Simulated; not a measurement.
# GeNH₃ (singlet): PBE-QIDH, RKS PBE0, RPA-PBE over a scan of the distance Ge1–H4, cc-pVDZ

How well do these functionals follow the top wave-function level for GeNH₃ (singlet) over a scan of the distance Ge1–H4?

Computed with an electronic-structure code, Gaussian basis. Level: cc-pVDZ, all electrons in the functionals, frozen cores in the correlation of double hybrids and RPA.

To be run: PBE-QIDH, RKS PBE0, RPA-PBE, at 1.232 Å; 1.361 Å; 1.529 Å; 1.706 Å; 1.846 Å; 2.138 Å; 2.408 Å; 2.853 Å; 3.410 Å; 4.203 Å; 5.203 Å.

16 further runs of the same task are left out: 1 for a mislabelled method, 11 that didn't finish, 4 set aside as unsound or not needed.

**1. The geometry**

The geometry derives from a PBE0/def2-TZVP stationary point (not a proven minimum). One bond is set to the value named and the two fragments are kept rigid. No spin-orbit coupling is included. The filled d shell of Ge may be among the frozen orbitals whatever the setting's name suggests; the logs give the count.

5 atoms, charge 0, spin multiplicity 1.

Atoms are counted from 1 here; the program's logs count them from 0.

Bond lengths: Ge1–N2 1.703 Å, Ge1–H3 1.543 Å, Ge1–H4 1.529 Å, N2–H5 1.020 Å. Angles: N2–Ge1–H3 128.8°, N2–Ge1–H4 117.8°, H3–Ge1–H4 113.4°, Ge1–N2–H5 110.9°.

No dispersion term is added.

The geometry shown and the zero of energy belong to the point 1.529 Å. The yardstick, UCCSD(T), and other wave-function levels (R restricted, U unrestricted, valence and pair active spaces) come from earlier runs.

**2. PBE-QIDH, 1.232 Å**

in.yaml

```yaml
crystal:
  periodic: [false, false, false]
  atoms:
    - {symbol: Ge, position_ang: [0.000000, 0.010739, 0.272060]}
    - {symbol: N, position_ang: [0.000000, -0.131285, -1.425457]}
    - {symbol: H, position_ang: [0.000000, 1.289823, 1.134350]}
    - {symbol: H, position_ang: [0.000000, -1.027164, 0.935822]}
    - {symbol: H, position_ang: [0.000000, 0.787761, -1.868287]}
basis:
  gaussian: {orbitals: cc-pVDZ}
magnetization: {spin_polarized: true, initial_magnetization: 0}
hamiltonian: {xc: {name: PBE-QIDH}}
correlation: {electrons: outside_noble_gas}
```

Command:

```
$ dft run in.yaml --threads 1 --pin off --events-out ev --progress --plain --max-ram 2393MiB
```

Log, shortened:

```text
Functional definition: PBE-QIDH
  name "PBE-QIDH"
  cite "Brémond, Sancho-García, Pérez-Jiménez & Adamo, J. Chem. Phys. 141, 031101 (2014) doi:10.1063/1.4890314"
  cite "Perdew, Burke & Ernzerhof, Phys. Rev. Lett. 77, 3865 (1996) doi:10.1103/PhysRevLett.77.3865"
[...]
592 factors; integrals over basis functions are off by at most 1.1e-3 eV
[...]
mean field -58030.23210065 eV, -2132.5716953949 hartree, gradient 2.1e-6 eV, S^2 0.113802; 3 other end points of the search recorded, 0 dependent functions left out
15 core orbitals not correlated: weight in the atoms' cores, before any rotation towards them, 0.996 or more for the frozen orbitals, at most 0.004 for the correlated occupied ones
reference -58030.23210974 eV, -2132.5716957290 hartree; 6, 6 occupied and 35, 35 virtual orbitals, 592 factors
second order -8.47651813 eV of doubles, -0.00000000 eV of singles
Total energy: -58033.05761579 eV, -2132.6755311609 hartree
```

It took 4.3 s on 1 thread of Arm Neoverse V2, shared host.

From the report: ⟨S²⟩ of the determinant 0.114 (pure singlet: 0.00).

**3. PBE-QIDH, 1.361 Å**

in.yaml

```yaml
crystal:
  periodic: [false, false, false]
  atoms:
    - {symbol: Ge, position_ang: [0.000000, 0.011961, 0.271279]}
    - {symbol: N, position_ang: [0.000000, -0.130063, -1.426238]}
    - {symbol: H, position_ang: [0.000000, 1.291045, 1.133569]}
    - {symbol: H, position_ang: [0.000000, -1.134619, 1.004542]}
    - {symbol: H, position_ang: [0.000000, 0.788983, -1.869068]}
basis:
  gaussian: {orbitals: cc-pVDZ}
magnetization: {spin_polarized: true, initial_magnetization: 0}
hamiltonian: {xc: {name: PBE-QIDH}}
correlation: {electrons: outside_noble_gas}
```

Launched as before.

Log, shortened:

```text
Functional definition: PBE-QIDH
  name "PBE-QIDH"
  cite "Brémond, Sancho-García, Pérez-Jiménez & Adamo, J. Chem. Phys. 141, 031101 (2014) doi:10.1063/1.4890314"
  cite "Perdew, Burke & Ernzerhof, Phys. Rev. Lett. 77, 3865 (1996) doi:10.1103/PhysRevLett.77.3865"
[...]
593 factors; integrals over basis functions are off by at most 1.1e-3 eV
[...]
mean field -58031.15231648 eV, -2132.6055127029 hartree, gradient 1.6e-6 eV, S^2 0.096836; 3 other end points of the search recorded, 0 dependent functions left out
15 core orbitals not correlated: weight in the atoms' cores, before any rotation towards them, 0.997 or more for the frozen orbitals, at most 0.004 for the correlated occupied ones
reference -58031.15232549 eV, -2132.6055130341 hartree; 6, 6 occupied and 35, 35 virtual orbitals, 593 factors
second order -8.52992862 eV of doubles, -0.00000000 eV of singles
Total energy: -58033.99563504 eV, -2132.7100027325 hartree
```

It took 4.8 s on 1 thread of Arm Neoverse V2, shared host.

From the report: ⟨S²⟩ of the determinant 0.097 (pure singlet: 0.00).

**4. PBE-QIDH, 1.529 Å**

in.yaml

```yaml
crystal:
  periodic: [false, false, false]
  atoms:
    - {symbol: Ge, position_ang: [0.000000, 0.013551, 0.270262]}
    - {symbol: N, position_ang: [0.000000, -0.128473, -1.427255]}
    - {symbol: H, position_ang: [0.000000, 1.292635, 1.132552]}
    - {symbol: H, position_ang: [0.000000, -1.274515, 1.094008]}
    - {symbol: H, position_ang: [0.000000, 0.790573, -1.870085]}
basis:
  gaussian: {orbitals: cc-pVDZ}
magnetization: {spin_polarized: true, initial_magnetization: 0}
hamiltonian: {xc: {name: PBE-QIDH}}
correlation: {electrons: outside_noble_gas}
```

Launched as before.

Log, shortened:

```text
Functional definition: PBE-QIDH
  name "PBE-QIDH"
  cite "Brémond, Sancho-García, Pérez-Jiménez & Adamo, J. Chem. Phys. 141, 031101 (2014) doi:10.1063/1.4890314"
  cite "Perdew, Burke & Ernzerhof, Phys. Rev. Lett. 77, 3865 (1996) doi:10.1103/PhysRevLett.77.3865"
[...]
593 factors; integrals over basis functions are off by at most 1.1e-3 eV
[...]
mean field -58031.45771204 eV, -2132.6167357828 hartree, gradient 8.3e-6 eV, S^2 0.076720; 3 other end points of the search recorded, 0 dependent functions left out
15 core orbitals not correlated: weight in the atoms' cores, before any rotation towards them, 0.997 or more for the frozen orbitals, at most 0.004 for the correlated occupied ones
reference -58031.45772097 eV, -2132.6167361110 hartree; 6, 6 occupied and 35, 35 virtual orbitals, 593 factors
second order -8.60745108 eV of doubles, -0.00000000 eV of singles
Total energy: -58034.32687134 eV, -2132.7221754420 hartree
```

Run time: 4.8 s. Hardware: 1 thread of Arm Neoverse V2, shared host.

From the report: ⟨S²⟩ of the determinant 0.077 (pure singlet: 0.00).

**5. PBE-QIDH, 1.706 Å**

in.yaml

```yaml
crystal:
  periodic: [false, false, false]
  atoms:
    - {symbol: Ge, position_ang: [0.000000, 0.015228, 0.269190]}
    - {symbol: N, position_ang: [0.000000, -0.126796, -1.428327]}
    - {symbol: H, position_ang: [0.000000, 1.294312, 1.131480]}
    - {symbol: H, position_ang: [0.000000, -1.421999, 1.188327]}
    - {symbol: H, position_ang: [0.000000, 0.792250, -1.871157]}
basis:
  gaussian: {orbitals: cc-pVDZ}
magnetization: {spin_polarized: true, initial_magnetization: 0}
hamiltonian: {xc: {name: PBE-QIDH}}
correlation: {electrons: outside_noble_gas}
```

The command is unchanged.

Log, shortened:

```text
Functional definition: PBE-QIDH
  name "PBE-QIDH"
  cite "Brémond, Sancho-García, Pérez-Jiménez & Adamo, J. Chem. Phys. 141, 031101 (2014) doi:10.1063/1.4890314"
  cite "Perdew, Burke & Ernzerhof, Phys. Rev. Lett. 77, 3865 (1996) doi:10.1103/PhysRevLett.77.3865"
[...]
594 factors; integrals over basis functions are off by at most 1.1e-3 eV
[...]
mean field -58031.20257573 eV, -2132.6073596963 hartree, gradient 2.3e-6 eV, S^2 0.059583; 3 other end points of the search recorded, 0 dependent functions left out
15 core orbitals not correlated: weight in the atoms' cores, before any rotation towards them, 0.997 or more for the frozen orbitals, at most 0.004 for the correlated occupied ones
reference -58031.20258466 eV, -2132.6073600243 hartree; 6, 6 occupied and 35, 35 virtual orbitals, 594 factors
second order -8.69304857 eV of doubles, -0.00000000 eV of singles
Total energy: -58034.10026752 eV, -2132.7138479052 hartree
```

It took 4.4 s on 1 thread of Arm Neoverse V2, shared host.

From the report: ⟨S²⟩ of the determinant 0.060 (pure singlet: 0.00).

From 1.529 Å: +5.2 kcal/mol.

**6. PBE-QIDH, 1.846 Å**

in.yaml

```yaml
crystal:
  periodic: [false, false, false]
  atoms:
    - {symbol: Ge, position_ang: [0.000000, 0.016554, 0.268342]}
    - {symbol: N, position_ang: [0.000000, -0.125470, -1.429175]}
    - {symbol: H, position_ang: [0.000000, 1.295638, 1.130632]}
    - {symbol: H, position_ang: [0.000000, -1.538617, 1.262907]}
    - {symbol: H, position_ang: [0.000000, 0.793576, -1.872005]}
basis:
  gaussian: {orbitals: cc-pVDZ}
magnetization: {spin_polarized: true, initial_magnetization: 0}
hamiltonian: {xc: {name: PBE-QIDH}}
correlation: {electrons: outside_noble_gas}
```

The command is unchanged.

Log, shortened:

```text
Functional definition: PBE-QIDH
  name "PBE-QIDH"
  cite "Brémond, Sancho-García, Pérez-Jiménez & Adamo, J. Chem. Phys. 141, 031101 (2014) doi:10.1063/1.4890314"
  cite "Perdew, Burke & Ernzerhof, Phys. Rev. Lett. 77, 3865 (1996) doi:10.1103/PhysRevLett.77.3865"
[...]
594 factors; integrals over basis functions are off by at most 1.1e-3 eV
[...]
mean field -58030.79621412 eV, -2132.5924261825 hartree, gradient 1.8e-6 eV, S^2 0.049809; 3 other end points of the search recorded, 0 dependent functions left out
15 core orbitals not correlated: weight in the atoms' cores, before any rotation towards them, 0.997 or more for the frozen orbitals, at most 0.004 for the correlated occupied ones
reference -58030.79622309 eV, -2132.5924265121 hartree; 6, 6 occupied and 35, 35 virtual orbitals, 594 factors
second order -8.76165176 eV of doubles, -0.00000000 eV of singles
Total energy: -58033.71677368 eV, -2132.6997547665 hartree
```

It took 6 s on 1 thread of Arm Neoverse V2, shared host.

From the report: ⟨S²⟩ of the determinant 0.050 (pure singlet: 0.00).

From 1.529 Å: +14.1 kcal/mol.

**7. PBE-QIDH, 2.138 Å**

in.yaml

```yaml
crystal:
  periodic: [false, false, false]
  atoms:
    - {symbol: Ge, position_ang: [0.000000, 0.019319, 0.266574]}
    - {symbol: N, position_ang: [0.000000, -0.122705, -1.430943]}
    - {symbol: H, position_ang: [0.000000, 1.298403, 1.128864]}
    - {symbol: H, position_ang: [0.000000, -1.781849, 1.418459]}
    - {symbol: H, position_ang: [0.000000, 0.796341, -1.873773]}
basis:
  gaussian: {orbitals: cc-pVDZ}
magnetization: {spin_polarized: true, initial_magnetization: 0}
hamiltonian: {xc: {name: PBE-QIDH}}
correlation: {electrons: outside_noble_gas}
```

The command is unchanged.

Log, shortened:

```text
Functional definition: PBE-QIDH
  name "PBE-QIDH"
  cite "Brémond, Sancho-García, Pérez-Jiménez & Adamo, J. Chem. Phys. 141, 031101 (2014) doi:10.1063/1.4890314"
  cite "Perdew, Burke & Ernzerhof, Phys. Rev. Lett. 77, 3865 (1996) doi:10.1103/PhysRevLett.77.3865"
[...]
593 factors; integrals over basis functions are off by at most 1.1e-3 eV
[...]
mean field -58029.74847511 eV, -2132.5539224840 hartree, gradient 2.9e-6 eV, S^2 0.054466; 5 other end points of the search recorded, 0 dependent functions left out
15 core orbitals not correlated: weight in the atoms' cores, before any rotation towards them, 0.997 or more for the frozen orbitals, at most 0.004 for the correlated occupied ones
reference -58029.74848425 eV, -2132.5539228199 hartree; 6, 6 occupied and 35, 35 virtual orbitals, 593 factors
second order -8.87895284 eV of doubles, -0.00000000 eV of singles
Total energy: -58032.70813519 eV, -2132.6626879860 hartree
```

Run time: 8 s. Hardware: 1 thread of Arm Neoverse V2, shared host.

From the report: ⟨S²⟩ of the determinant 0.054 (pure singlet: 0.00).

From 1.529 Å: +37.3 kcal/mol.

**8. PBE-QIDH, 2.408 Å**

in.yaml

```yaml
crystal:
  periodic: [false, false, false]
  atoms:
    - {symbol: Ge, position_ang: [0.000000, 0.021876, 0.264938]}
    - {symbol: N, position_ang: [0.000000, -0.120148, -1.432579]}
    - {symbol: H, position_ang: [0.000000, 1.300960, 1.127228]}
    - {symbol: H, position_ang: [0.000000, -2.006755, 1.562291]}
    - {symbol: H, position_ang: [0.000000, 0.798898, -1.875409]}
basis:
  gaussian: {orbitals: cc-pVDZ}
magnetization: {spin_polarized: true, initial_magnetization: 0}
hamiltonian: {xc: {name: PBE-QIDH}}
correlation: {electrons: outside_noble_gas}
```

Launched as before.

Log, shortened:

```text
Functional definition: PBE-QIDH
  name "PBE-QIDH"
  cite "Brémond, Sancho-García, Pérez-Jiménez & Adamo, J. Chem. Phys. 141, 031101 (2014) doi:10.1063/1.4890314"
  cite "Perdew, Burke & Ernzerhof, Phys. Rev. Lett. 77, 3865 (1996) doi:10.1103/PhysRevLett.77.3865"
[...]
593 factors; integrals over basis functions are off by at most 1.2e-3 eV
[...]
mean field -58028.90897438 eV, -2132.5230714014 hartree, gradient 4.8e-6 eV, S^2 0.561519; 6 other end points of the search recorded, 0 dependent functions left out
15 core orbitals not correlated: weight in the atoms' cores, before any rotation towards them, 0.996 or more for the frozen orbitals, at most 0.004 for the correlated occupied ones
reference -58028.90898431 eV, -2132.5230717663 hartree; 6, 6 occupied and 35, 35 virtual orbitals, 593 factors
second order -8.21231868 eV of doubles, -0.00000000 eV of singles
Total energy: -58031.64642387 eV, -2132.6236708146 hartree
```

Wall time 12 s (1 thread of Arm Neoverse V2, shared host).

From the report: ⟨S²⟩ of the determinant 0.562 (pure singlet: 0.00). The determinant is far from a pure spin state, so its energy mixes those of several spin states (harmless only where they are near-degenerate, as at dissociation).

From 1.529 Å: +61.8 kcal/mol.

**9. PBE-QIDH, 2.853 Å**

in.yaml

```yaml
crystal:
  periodic: [false, false, false]
  atoms:
    - {symbol: Ge, position_ang: [0.000000, 0.026090, 0.262243]}
    - {symbol: N, position_ang: [0.000000, -0.115934, -1.435274]}
    - {symbol: H, position_ang: [0.000000, 1.305174, 1.124533]}
    - {symbol: H, position_ang: [0.000000, -2.377433, 1.799348]}
    - {symbol: H, position_ang: [0.000000, 0.803112, -1.878104]}
basis:
  gaussian: {orbitals: cc-pVDZ}
magnetization: {spin_polarized: true, initial_magnetization: 0}
hamiltonian: {xc: {name: PBE-QIDH}}
correlation: {electrons: outside_noble_gas}
```

Same command.

Log, shortened:

```text
Functional definition: PBE-QIDH
  name "PBE-QIDH"
  cite "Brémond, Sancho-García, Pérez-Jiménez & Adamo, J. Chem. Phys. 141, 031101 (2014) doi:10.1063/1.4890314"
  cite "Perdew, Burke & Ernzerhof, Phys. Rev. Lett. 77, 3865 (1996) doi:10.1103/PhysRevLett.77.3865"
[...]
594 factors; integrals over basis functions are off by at most 1.2e-3 eV
[...]
mean field -58028.32995585 eV, -2132.5017928629 hartree, gradient 2.2e-6 eV, S^2 1.036546; 6 other end points of the search recorded, 0 dependent functions left out
15 core orbitals not correlated: weight in the atoms' cores, before any rotation towards them, 0.995 or more for the frozen orbitals, at most 0.004 for the correlated occupied ones
reference -58028.32996668 eV, -2132.5017932609 hartree; 6, 6 occupied and 35, 35 virtual orbitals, 594 factors
second order -7.75436072 eV of doubles, -0.00000000 eV of singles
Total energy: -58030.91475359 eV, -2132.5967824277 hartree
```

It took 9.5 s on 1 thread of Arm Neoverse V2, shared host.

From the report: ⟨S²⟩ of the determinant 1.037 (pure singlet: 0.00). The determinant is far from a pure spin state, so its energy mixes those of several spin states (harmless only where they are near-degenerate, as at dissociation).

From 1.529 Å: +78.7 kcal/mol.

**10. PBE-QIDH, 3.410 Å**

in.yaml

```yaml
crystal:
  periodic: [false, false, false]
  atoms:
    - {symbol: Ge, position_ang: [0.000000, 0.031364, 0.258870]}
    - {symbol: N, position_ang: [0.000000, -0.110660, -1.438647]}
    - {symbol: H, position_ang: [0.000000, 1.310448, 1.121160]}
    - {symbol: H, position_ang: [0.000000, -2.841405, 2.096068]}
    - {symbol: H, position_ang: [0.000000, 0.808386, -1.881477]}
basis:
  gaussian: {orbitals: cc-pVDZ}
magnetization: {spin_polarized: true, initial_magnetization: 0}
hamiltonian: {xc: {name: PBE-QIDH}}
correlation: {electrons: outside_noble_gas}
```

Same command.

Log, shortened:

```text
Functional definition: PBE-QIDH
  name "PBE-QIDH"
  cite "Brémond, Sancho-García, Pérez-Jiménez & Adamo, J. Chem. Phys. 141, 031101 (2014) doi:10.1063/1.4890314"
  cite "Perdew, Burke & Ernzerhof, Phys. Rev. Lett. 77, 3865 (1996) doi:10.1103/PhysRevLett.77.3865"
[...]
595 factors; integrals over basis functions are off by at most 1.2e-3 eV
[...]
mean field -58028.14382903 eV, -2132.4949528283 hartree, gradient 5.8e-6 eV, S^2 1.191880; 6 other end points of the search recorded, 0 dependent functions left out
15 core orbitals not correlated: weight in the atoms' cores, before any rotation towards them, 0.995 or more for the frozen orbitals, at most 0.004 for the correlated occupied ones
reference -58028.14384055 eV, -2132.4949532516 hartree; 6, 6 occupied and 35, 35 virtual orbitals, 595 factors
second order -7.64456497 eV of doubles, -0.00000000 eV of singles
Total energy: -58030.69202887 eV, -2132.5885974453 hartree
```

Run time: 9 s. Hardware: 1 thread of Arm Neoverse V2, shared host.

From the report: ⟨S²⟩ of the determinant 1.192 (pure singlet: 0.00). The determinant is far from a pure spin state, so its energy mixes those of several spin states (harmless only where they are near-degenerate, as at dissociation).

From 1.529 Å: +83.8 kcal/mol.

**11. PBE-QIDH, 4.203 Å**

in.yaml

```yaml
crystal:
  periodic: [false, false, false]
  atoms:
    - {symbol: Ge, position_ang: [0.000000, 0.038873, 0.254068]}
    - {symbol: N, position_ang: [0.000000, -0.103151, -1.443449]}
    - {symbol: H, position_ang: [0.000000, 1.317957, 1.116358]}
    - {symbol: H, position_ang: [0.000000, -3.501962, 2.518509]}
    - {symbol: H, position_ang: [0.000000, 0.815895, -1.886279]}
basis:
  gaussian: {orbitals: cc-pVDZ}
magnetization: {spin_polarized: true, initial_magnetization: 0}
hamiltonian: {xc: {name: PBE-QIDH}}
correlation: {electrons: outside_noble_gas}
```

Launched as before.

Log, shortened:

```text
Functional definition: PBE-QIDH
  name "PBE-QIDH"
  cite "Brémond, Sancho-García, Pérez-Jiménez & Adamo, J. Chem. Phys. 141, 031101 (2014) doi:10.1063/1.4890314"
  cite "Perdew, Burke & Ernzerhof, Phys. Rev. Lett. 77, 3865 (1996) doi:10.1103/PhysRevLett.77.3865"
[...]
595 factors; integrals over basis functions are off by at most 1.2e-3 eV
[...]
mean field -58028.09853844 eV, -2132.4932884299 hartree, gradient 5.2e-6 eV, S^2 1.228699; 7 other end points of the search recorded, 0 dependent functions left out
15 core orbitals not correlated: weight in the atoms' cores, before any rotation towards them, 0.995 or more for the frozen orbitals, at most 0.004 for the correlated occupied ones
reference -58028.09855098 eV, -2132.4932888905 hartree; 6, 6 occupied and 35, 35 virtual orbitals, 595 factors
second order -7.62057149 eV of doubles, -0.00000000 eV of singles
Total energy: -58030.63874147 eV, -2132.5866391695 hartree
```

Run time: 11 s. Hardware: 1 thread of Arm Neoverse V2, shared host.

From the report: ⟨S²⟩ of the determinant 1.229 (pure singlet: 0.00). The determinant is far from a pure spin state, so its energy mixes those of several spin states (harmless only where they are near-degenerate, as at dissociation).

From 1.529 Å: +85.1 kcal/mol.

**12. PBE-QIDH, 5.203 Å**

in.yaml

```yaml
crystal:
  periodic: [false, false, false]
  atoms:
    - {symbol: Ge, position_ang: [0.000000, 0.048343, 0.248012]}
    - {symbol: N, position_ang: [0.000000, -0.093681, -1.449505]}
    - {symbol: H, position_ang: [0.000000, 1.327427, 1.110302]}
    - {symbol: H, position_ang: [0.000000, -4.334947, 3.051220]}
    - {symbol: H, position_ang: [0.000000, 0.825365, -1.892335]}
basis:
  gaussian: {orbitals: cc-pVDZ}
magnetization: {spin_polarized: true, initial_magnetization: 0}
hamiltonian: {xc: {name: PBE-QIDH}}
correlation: {electrons: outside_noble_gas}
```

Same command.

Log, shortened:

```text
Functional definition: PBE-QIDH
  name "PBE-QIDH"
  cite "Brémond, Sancho-García, Pérez-Jiménez & Adamo, J. Chem. Phys. 141, 031101 (2014) doi:10.1063/1.4890314"
  cite "Perdew, Burke & Ernzerhof, Phys. Rev. Lett. 77, 3865 (1996) doi:10.1103/PhysRevLett.77.3865"
[...]
594 factors; integrals over basis functions are off by at most 1.2e-3 eV
[...]
mean field -58028.09248960 eV, -2132.4930661391 hartree, gradient 1.2e-6 eV, S^2 1.232871; 6 other end points of the search recorded, 0 dependent functions left out
15 core orbitals not correlated: weight in the atoms' cores, before any rotation towards them, 0.995 or more for the frozen orbitals, at most 0.004 for the correlated occupied ones
reference -58028.09250303 eV, -2132.4930666324 hartree; 6, 6 occupied and 35, 35 virtual orbitals, 594 factors
second order -7.61694251 eV of doubles, -0.00000000 eV of singles
Total energy: -58030.63148386 eV, -2132.5863724571 hartree
```

It took 10 s on 1 thread of Arm Neoverse V2, shared host.

From the report: ⟨S²⟩ of the determinant 1.233 (pure singlet: 0.00). The determinant is far from a pure spin state, so its energy mixes those of several spin states (harmless only where they are near-degenerate, as at dissociation).

From 1.529 Å: +85.2 kcal/mol.

**13. RKS PBE0, 1.232 Å**

in.yaml

```yaml
crystal:
  periodic: [false, false, false]
  atoms:
    - {symbol: Ge, position_ang: [0.000000, 0.010739, 0.272060]}
    - {symbol: N, position_ang: [0.000000, -0.131285, -1.425457]}
    - {symbol: H, position_ang: [0.000000, 1.289823, 1.134350]}
    - {symbol: H, position_ang: [0.000000, -1.027164, 0.935822]}
    - {symbol: H, position_ang: [0.000000, 0.787761, -1.868287]}
basis:
  gaussian: {orbitals: cc-pVDZ}
hamiltonian: {xc: {name: PBE0}}
```

Launched as before.

Log, shortened:

```text
Functional definition: PBE0
  name "PBE0"
  cite "Adamo & Barone, J. Chem. Phys. 110, 6158 (1999) doi:10.1063/1.478522"
  cite "Perdew, Burke & Ernzerhof, Phys. Rev. Lett. 77, 3865 (1996) doi:10.1103/PhysRevLett.77.3865"
  parent pbe
[...]
592 factors; integrals over basis functions are off by at most 1.1e-3 eV
[...]
mean field -58044.26443193 eV, -2133.0873740579 hartree, gradient 4.0e-5 eV, S^2 0.000000; 0 other end points of the search recorded, 0 dependent functions left out
reference -58044.26445375 eV, -2133.0873748597 hartree; 21, 21 occupied and 35, 35 virtual orbitals, 592 factors
Total energy: -58044.26445375 eV, -2133.0873748597 hartree
```

Run time: 1.1 s. Hardware: 1 thread of Arm Neoverse V2, shared host.

[end of part 1 of 3]
